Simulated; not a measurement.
# C5H13Al: single points with varied inputs, part 2 of 2

Gaussian basis; the settings change from run to run. The steps go on from the part before.

### 7 SVWN5/aug-cc-pVDZ

The input, in.yaml:

```yaml
crystal:
  periodic: [false, false, false]
  atoms:
    - {symbol: C, position_ang: [-0.447422, -1.504310, -0.030197]}
    - {symbol: C, position_ang: [0.330371, -0.200704, -0.192311]}
    - {symbol: C, position_ang: [1.822663, -0.517397, -0.280783]}
    - {symbol: C, position_ang: [-0.109309, 0.493227, -1.479167]}
    - {symbol: C, position_ang: [0.061947, 0.716476, 1.008290]}
    - {symbol: Al, position_ang: [-1.771002, 1.306028, 1.375413]}
    - {symbol: H, position_ang: [-0.160243, -2.018753, 0.891714]}
    - {symbol: H, position_ang: [-0.254927, -2.184195, -0.864965]}
    - {symbol: H, position_ang: [-1.526135, -1.321107, 0.003443]}
    - {symbol: H, position_ang: [2.408820, 0.397932, -0.401290]}
    - {symbol: H, position_ang: [2.040781, -1.171418, -1.130719]}
    - {symbol: H, position_ang: [2.169002, -1.018740, 0.627295]}
    - {symbol: H, position_ang: [0.422856, 1.439545, -1.614662]}
    - {symbol: H, position_ang: [-1.183600, 0.704255, -1.468847]}
    - {symbol: H, position_ang: [0.094175, -0.131575, -2.353436]}
    - {symbol: H, position_ang: [0.428134, 0.237731, 1.929540]}
    - {symbol: H, position_ang: [0.672696, 1.628197, 0.922242]}
    - {symbol: H, position_ang: [-3.027948, 0.854221, 0.509310]}
    - {symbol: H, position_ang: [-2.012456, 2.286385, 2.605629]}
basis:
  gaussian: {orbitals: aug-cc-pVDZ}
hamiltonian: {xc: {name: SVWN5}}
output: {forces: true}
```

Run with:

```
> dft run in.yaml --threads 4 --pin off --events-out ev --progress --plain --max-ram 11315MiB
```

Log:

```text
Functional definition: SVWN5
  name "SVWN5"
  cite "Dirac, Proc. Camb. Phil. Soc. 26, 376 (1930) doi:10.1017/S0305004100016108"
  cite "Slater, Phys. Rev. 81, 385 (1951) doi:10.1103/PhysRev.81.385"
  cite "Vosko, Wilk & Nusair, Can. J. Phys. 58, 1200 (1980) doi:10.1139/p80-159"
  exchange = slater_x
  correlation = vwn5_c
2336 factors; their error is unknown
mean field evaluation 1: about -11882.5402 eV, gradient 1.1e2 eV
mean field evaluation 2: about -11546.9925 eV, gradient 2.9e2 eV
mean field evaluation 4: about -11913.1856 eV, gradient 1.6e1 eV
mean field evaluation 8: about -11913.8430 eV, gradient 1.2e-1 eV
mean field evaluation 16: about -11913.7783 eV, gradient 2.3e-3 eV
mean field -11913.77827610 eV, -437.8232761978 hartree, gradient 2.4e-5 eV, S^2 0.000000; 0 other end points of the search recorded, 0 dependent functions left out
the calculation of the forces begins
reference -11913.77841384 eV, -437.8232812597 hartree; 28, 28 occupied and 231, 231 virtual orbitals, 2336 factors
Total energy: -11913.77841384 eV, -437.8232812597 hartree
Atom 0 at    -0.447422    -1.504310    -0.030197 Å, force     0.352247     0.594827    -0.063681 eV/Å
Atom 1 at     0.330371    -0.200704    -0.192311 Å, force    -0.038666    -0.005244    -0.014334 eV/Å
Atom 2 at     1.822663    -0.517397    -0.280783 Å, force    -0.674489     0.144889     0.042167 eV/Å
Atom 3 at    -0.109309     0.493227    -1.479167 Å, force     0.199095    -0.305539     0.590480 eV/Å
Atom 4 at     0.061947     0.716476     1.008290 Å, force    -0.333087    -0.317323    -0.521905 eV/Å
Atom 5 at    -1.771002     1.306028     1.375413 Å, force     0.177701    -0.078506    -0.066071 eV/Å
Atom 6 at    -0.160243    -2.018753     0.891714 Å, force     0.157514    -0.229370     0.450047 eV/Å
Atom 7 at    -0.254927    -2.184195    -0.864965 Å, force     0.109383    -0.313476    -0.417352 eV/Å
Atom 8 at    -1.526135    -1.321107     0.003443 Å, force    -0.538119     0.141595     0.021550 eV/Å
Atom 9 at     2.408820     0.397932    -0.401290 Å, force     0.265108     0.461774    -0.058242 eV/Å
Atom 10 at     2.040781    -1.171418    -1.130719 Å, force     0.075168    -0.314503    -0.415544 eV/Å
Atom 11 at     2.169002    -1.018740     0.627295 Å, force     0.145526    -0.243760     0.454169 eV/Å
Atom 12 at     0.422856     1.439545    -1.614662 Å, force     0.271818     0.451743    -0.043175 eV/Å
Atom 13 at    -1.183600     0.704255    -1.468847 Å, force    -0.544651     0.094958     0.053316 eV/Å
Atom 14 at     0.094175    -0.131575    -2.353436 Å, force     0.108946    -0.323384    -0.410567 eV/Å
Atom 15 at     0.428134     0.237731     1.929540 Å, force     0.175800    -0.240776     0.437390 eV/Å
Atom 16 at     0.672696     1.628197     0.922242 Å, force     0.295473     0.436473    -0.053552 eV/Å
Atom 17 at    -3.027948     0.854221     0.509310 Å, force    -0.167206    -0.089619    -0.155827 eV/Å
Atom 18 at    -2.012456     2.286385     2.605629 Å, force    -0.037560     0.135241     0.171133 eV/Å
Dipole moment:     0.167074    -0.072310    -0.058469 e Å
```

It took 3.9 s on 4 threads of Arm Neoverse V2, shared host; peak memory 0.46 GiB.

Largest force 0.696 eV/Å, dipole 0.92 D.

### 8 PBEsol/def2-TZVPP

Options: charge +1, multiplicity 2, D3(BJ) with three-body dispersion, the search for lower states set to light.

Changes to in.yaml since step 7:

```diff
@@ -23,4 +23,7 @@
 basis:
-  gaussian: {orbitals: aug-cc-pVDZ}
-hamiltonian: {xc: {name: SVWN5}}
+  gaussian: {orbitals: def2-TZVPP}
+total_charge: 1
+magnetization: {spin_polarized: true, initial_magnetization: 1}
+hamiltonian: {xc: {name: PBEsol}, dispersion: d3bjatm}
+scf: {lower_state_search: light}
 output: {forces: true}
```

Launched as before.

Log:

```text
Functional definition: PBEsol
  name "PBEsol"
  cite "Perdew et al., Phys. Rev. Lett. 100, 136406 (2008) doi:10.1103/PhysRevLett.100.136406"
  cite "Perdew, Burke & Ernzerhof, Phys. Rev. Lett. 77, 3865 (1996) doi:10.1103/PhysRevLett.77.3865"
  parent pbesol
  exchange = pbesol_x
  correlation = pbesol_c
1936 factors; their error is unknown
mean field evaluation 1: about -11896.9692 eV, gradient 8.9e1 eV
mean field evaluation 2: about -11451.8632 eV, gradient 2.4e2 eV
mean field evaluation 4: about -11931.3509 eV, gradient 3.4e1 eV
mean field evaluation 8: about -11937.7615 eV, gradient 4.2e0 eV
mean field evaluation 16: about -11937.9009 eV, gradient 4.9e-2 eV
mean field evaluation 32: about -11937.9009 eV, gradient 5.3e-4 eV
mean field evaluation 64: about -11937.7465 eV, gradient 2.6e0 eV
mean field -11937.90087206 eV, -438.7097652483 hartree, gradient 2.3e-5 eV, S^2 0.752002; 8 other end points of the search recorded, 0 dependent functions left out
the calculation of the forces begins
reference -11937.90092524 eV, -438.7097672028 hartree; 28, 27 occupied and 351, 352 virtual orbitals, 1936 factors
Total energy: -11938.08807516 eV, -438.7166448354 hartree
Atom 0 at    -0.447422    -1.504310    -0.030197 Å, force     0.507072    -0.145352     0.110186 eV/Å
Atom 1 at     0.330371    -0.200704    -0.192311 Å, force    -3.100800     0.475479    -0.044604 eV/Å
Atom 2 at     1.822663    -0.517397    -0.280783 Å, force     1.311000     0.336641     0.763095 eV/Å
Atom 3 at    -0.109309     0.493227    -1.479167 Å, force     0.530274     0.045326    -0.030239 eV/Å
Atom 4 at     0.061947     0.716476     1.008290 Å, force     3.110305    -1.410490    -1.194675 eV/Å
Atom 5 at    -1.771002     1.306028     1.375413 Å, force    -1.224944     0.597724     0.511029 eV/Å
Atom 6 at    -0.160243    -2.018753     0.891714 Å, force     0.028630    -0.204615     0.234971 eV/Å
Atom 7 at    -0.254927    -2.184195    -0.864965 Å, force     0.031507    -0.115129    -0.187150 eV/Å
Atom 8 at    -1.526135    -1.321107     0.003443 Å, force    -0.358756     0.137554    -0.037114 eV/Å
Atom 9 at     2.408820     0.397932    -0.401290 Å, force     0.118968     0.232915    -0.038021 eV/Å
Atom 10 at     2.040781    -1.171418    -1.130719 Å, force    -0.419026    -0.171207    -0.334384 eV/Å
Atom 11 at     2.169002    -1.018740     0.627295 Å, force     0.056645    -0.127311     0.224363 eV/Å
Atom 12 at     0.422856     1.439545    -1.614662 Å, force     0.110400     0.270782    -0.110880 eV/Å
Atom 13 at    -1.183600     0.704255    -1.468847 Å, force    -0.378248     0.001116     0.060422 eV/Å
Atom 14 at     0.094175    -0.131575    -2.353436 Å, force     0.027930    -0.149196    -0.162316 eV/Å
Atom 15 at     0.428134     0.237731     1.929540 Å, force    -0.541814    -0.148683     0.608562 eV/Å
Atom 16 at     0.672696     1.628197     0.922242 Å, force    -0.386484     0.732425    -0.030218 eV/Å
Atom 17 at    -3.027948     0.854221     0.509310 Å, force     0.175361    -0.372054    -0.450608 eV/Å
Atom 18 at    -2.012456     2.286385     2.605629 Å, force     0.401980     0.014075     0.107580 eV/Å
Dipole moment:    -0.074146     0.229879     0.300340 e Å
```

Run time: 24 s. Hardware: 4 threads of Arm Neoverse V2, shared host; peak memory 1.1 GiB.

Largest force 3.618 eV/Å, ⟨S²⟩ 0.752.

### 9 PBE-QIDH/pcseg-2

This run has unrestricted orbitals, high accuracy.

Changes to in.yaml since step 8:

```diff
@@ -23,7 +23,5 @@
 basis:
-  gaussian: {orbitals: def2-TZVPP}
-total_charge: 1
-magnetization: {spin_polarized: true, initial_magnetization: 1}
-hamiltonian: {xc: {name: PBEsol}, dispersion: d3bjatm}
-scf: {lower_state_search: light}
-output: {forces: true}
+  gaussian: {orbitals: pcseg-2}
+magnetization: {spin_polarized: true, initial_magnetization: 0}
+hamiltonian: {xc: {name: PBE-QIDH}}
+accuracy: high
```

Launched as before.

Log:

```text
Functional definition: PBE-QIDH
  name "PBE-QIDH"
  cite "Brémond, Sancho-García, Pérez-Jiménez & Adamo, J. Chem. Phys. 141, 031101 (2014) doi:10.1063/1.4890314"
  cite "Perdew, Burke & Ernzerhof, Phys. Rev. Lett. 77, 3865 (1996) doi:10.1103/PhysRevLett.77.3865"
  parameter a = 3^(-1/3)
  parameter c = 1/3
  exchange = (1 - a)*pbe_x + a*exact_x
  correlation = (1 - c)*pbe_c + c*(mp2_os + mp2_ss)
6927 factors; integrals over basis functions are off by at most 1.8e-8 eV
mean field evaluation 1: about -11964.4562 eV, gradient 4.1e1 eV
mean field evaluation 2: about -11964.7413 eV, gradient 4.1e1 eV
mean field evaluation 4: about -11973.0559 eV, gradient 4.2e0 eV
mean field evaluation 8: about -11973.1475 eV, gradient 1.3e-1 eV
mean field evaluation 16: about -11973.1476 eV, gradient 2.8e-5 eV
mean field -11973.14763173 eV, -440.0050597751 hartree, gradient 9.9e-8 eV, S^2 0.000000; 0 other end points of the search recorded, 0 dependent functions left out
10 core orbitals not correlated: weight in the atoms' cores, before any rotation towards them, 1.000 or more for the frozen orbitals, at most 0.000 for the correlated occupied ones
reference -11973.14763357 eV, -440.0050598427 hartree; 18, 18 occupied and 338, 338 virtual orbitals, 6927 factors
second order -29.56030275 eV of doubles, -0.00000000 eV of singles
Total energy: -11983.00106782 eV, -440.3671668725 hartree
```

Wall time 85 s (4 threads of Arm Neoverse V2, shared host); peak memory 5.7 GiB.

⟨S²⟩ 0.000.

### 10 The runs in one table

```tsv
level	charge	multiplicity	geometry	functions	energy (eV)	time
BLYP/cc-pVDZ	0	1	relaxed	153	-11989.785	3.9 s
BHLYP/aug-pcseg-2	0	3	shaken	579	-11987.518	1.9 min
PBE/6-31G*	0	1	shaken	120	-11980.849	1.9 s
B97/def2-TZVPP	0	1	shaken	379	-11989.991	13 s
CCSD(T)/cc-pVDZ	0	1	shaken, point charge	153	-11953.170	95 s
SVWN5/aug-cc-pVDZ	0	1	relaxed	259	-11913.778	3.9 s
PBEsol/def2-TZVPP	1	2	relaxed	379	-11938.088	24 s
PBE-QIDH/pcseg-2	0	1	relaxed	366	-11983.001	85 s
```

### 11 Results

The summary covers parts 1 to 2.

| quantity | value |
| --- | --- |
| runs | 8 |
| quickest | PBE/6-31G*, 1.9 s |
| slowest | BHLYP/aug-pcseg-2, 1.9 min |
| spread of total energies, same state and geometry | 76.0 eV |
| dipole, same state and geometry | 0.92 to 0.93 D |

BHLYP/aug-pcseg-2 took 62 times as long as PBE/6-31G*. The jobs differ in tasks and options as well as level. Total energies at one charge and spin differ by 76 eV between levels, so only differences within one level mean anything. At the PBE0-D4/def2-TZVP geometry and in the same state, the sound runs without point charges leave forces up to 0.70 eV/Å (SVWN5/aug-cc-pVDZ), against 4.4 eV/Å where the atoms were moved.
